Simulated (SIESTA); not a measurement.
A run of SIESTA 5.4.2 is set up as follows.

The input In2CuO4.fdf:

```
SystemName                      In2CuO4
SystemLabel                     In2CuO4
NumberOfSpecies                 3
NumberOfAtoms                   7
%block ChemicalSpeciesLabel
  1  49 In
  2  29 Cu
  3   8 O
%endblock ChemicalSpeciesLabel

LatticeConstant                 1.0 Ang
%block LatticeVectors
    -1.9785000000     1.9785000000     6.0400000000
     1.9785000000    -1.9785000000     6.0400000000
     1.9785000000     1.9785000000    -6.0400000000
%endblock LatticeVectors
AtomicCoordinatesFormat         Fractional
%block AtomicCoordinatesAndAtomicSpecies
     0.6546440000     0.6428800000     0.0055430000  1  In
     0.3485110000     0.3604810000    -0.0003750000  1  In
    -0.0079710000    -0.0061750000    -0.0070220000  2  Cu
     0.2582400000     0.7531010000     0.5091450000  3  O
     0.7441350000     0.2576900000     0.4985950000  3  O
     0.0068280000     0.5118190000     0.5141860000  3  O
     0.5083040000     0.0069090000     0.5084230000  3  O
%endblock AtomicCoordinatesAndAtomicSpecies

%block kgrid.MonkhorstPack
    9   0   0  0.0
    0   9   0  0.0
    0   0   9  0.0
%endblock kgrid.MonkhorstPack
XC.Functional                   GGA
XC.Authors                      PBE
PAO.BasisSize                   DZP
PAO.EnergyShift                 0.003 Ry
Mesh.Cutoff                     800 Ry
OccupationFunction              FD
ElectronicTemperature           0.05 eV
MaxSCFIterations                120
SCF.MustConverge                false
SCF.Mixer.Method                Pulay
SCF.Mixer.Weight                0.25
SCF.Mixer.History               8
SCF.DM.Tolerance                5.0e-05
SCF.H.Tolerance                 1.0e-03 eV
WriteForces                     true
Charge.Mulliken                 end
%block PAO.Basis
  In 4
  n=5 0 2
    6.996 0.000
  n=5 1 2
    9.500 0.000
  n=4 2 2
    4.106 0.000
  n=5 2 1
    9.500
  Cu 5
  n=3 0 2
    2.369 0.000
  n=4 0 2
    7.268 0.000
  n=3 1 2
    2.657 0.000
  n=4 1 1
    7.268
  n=3 2 2
    4.927 0.000
%endblock PAO.Basis
```

Potentials or basis: PseudoDojo 0.4 standard (PBE files), DZP (energy shift 0.003 Ry; two zetas on semicore shells).

Run with:

```bash
$ siesta In2CuO4.fdf > In2CuO4.out 2>&1
```

Question: Estimate the band gap on the k mesh.

Answer: None (metal or under the smearing width).

Question: Predict the largest force.

Answer: 1.529 eV/Å.

Question: Predict the pressure.

Answer: -12.4 GPa.

Forces on the atoms (eV/Å):
```
In   0.095 -0.125  1.426
In  -0.064  0.016 -1.528
Cu   0.547  0.450  0.099
O    0.079 -0.273  0.041
O   -0.145  0.283  0.039
O   -0.563  0.019 -0.042
O    0.053 -0.369 -0.036
```

Caveat: short orbitals over semicore shells can move pressures by several GPa; the basis of atomic orbitals isn't converged, which shifts pressures, moduli and gaps; an odd number of electrons without spin polarisation forces a metal; a magnetic or distorted state may lie lower; the run has no spin polarisation; semilocal functionals often make such compounds metallic where correlation or magnetic order opens a gap, which also shifts bond lengths.

The PBE single point behind this (7 atoms in its input) took 6.5 min (wall time) on one thread of Arm Neoverse V2. The host was shared, so the time is rough.
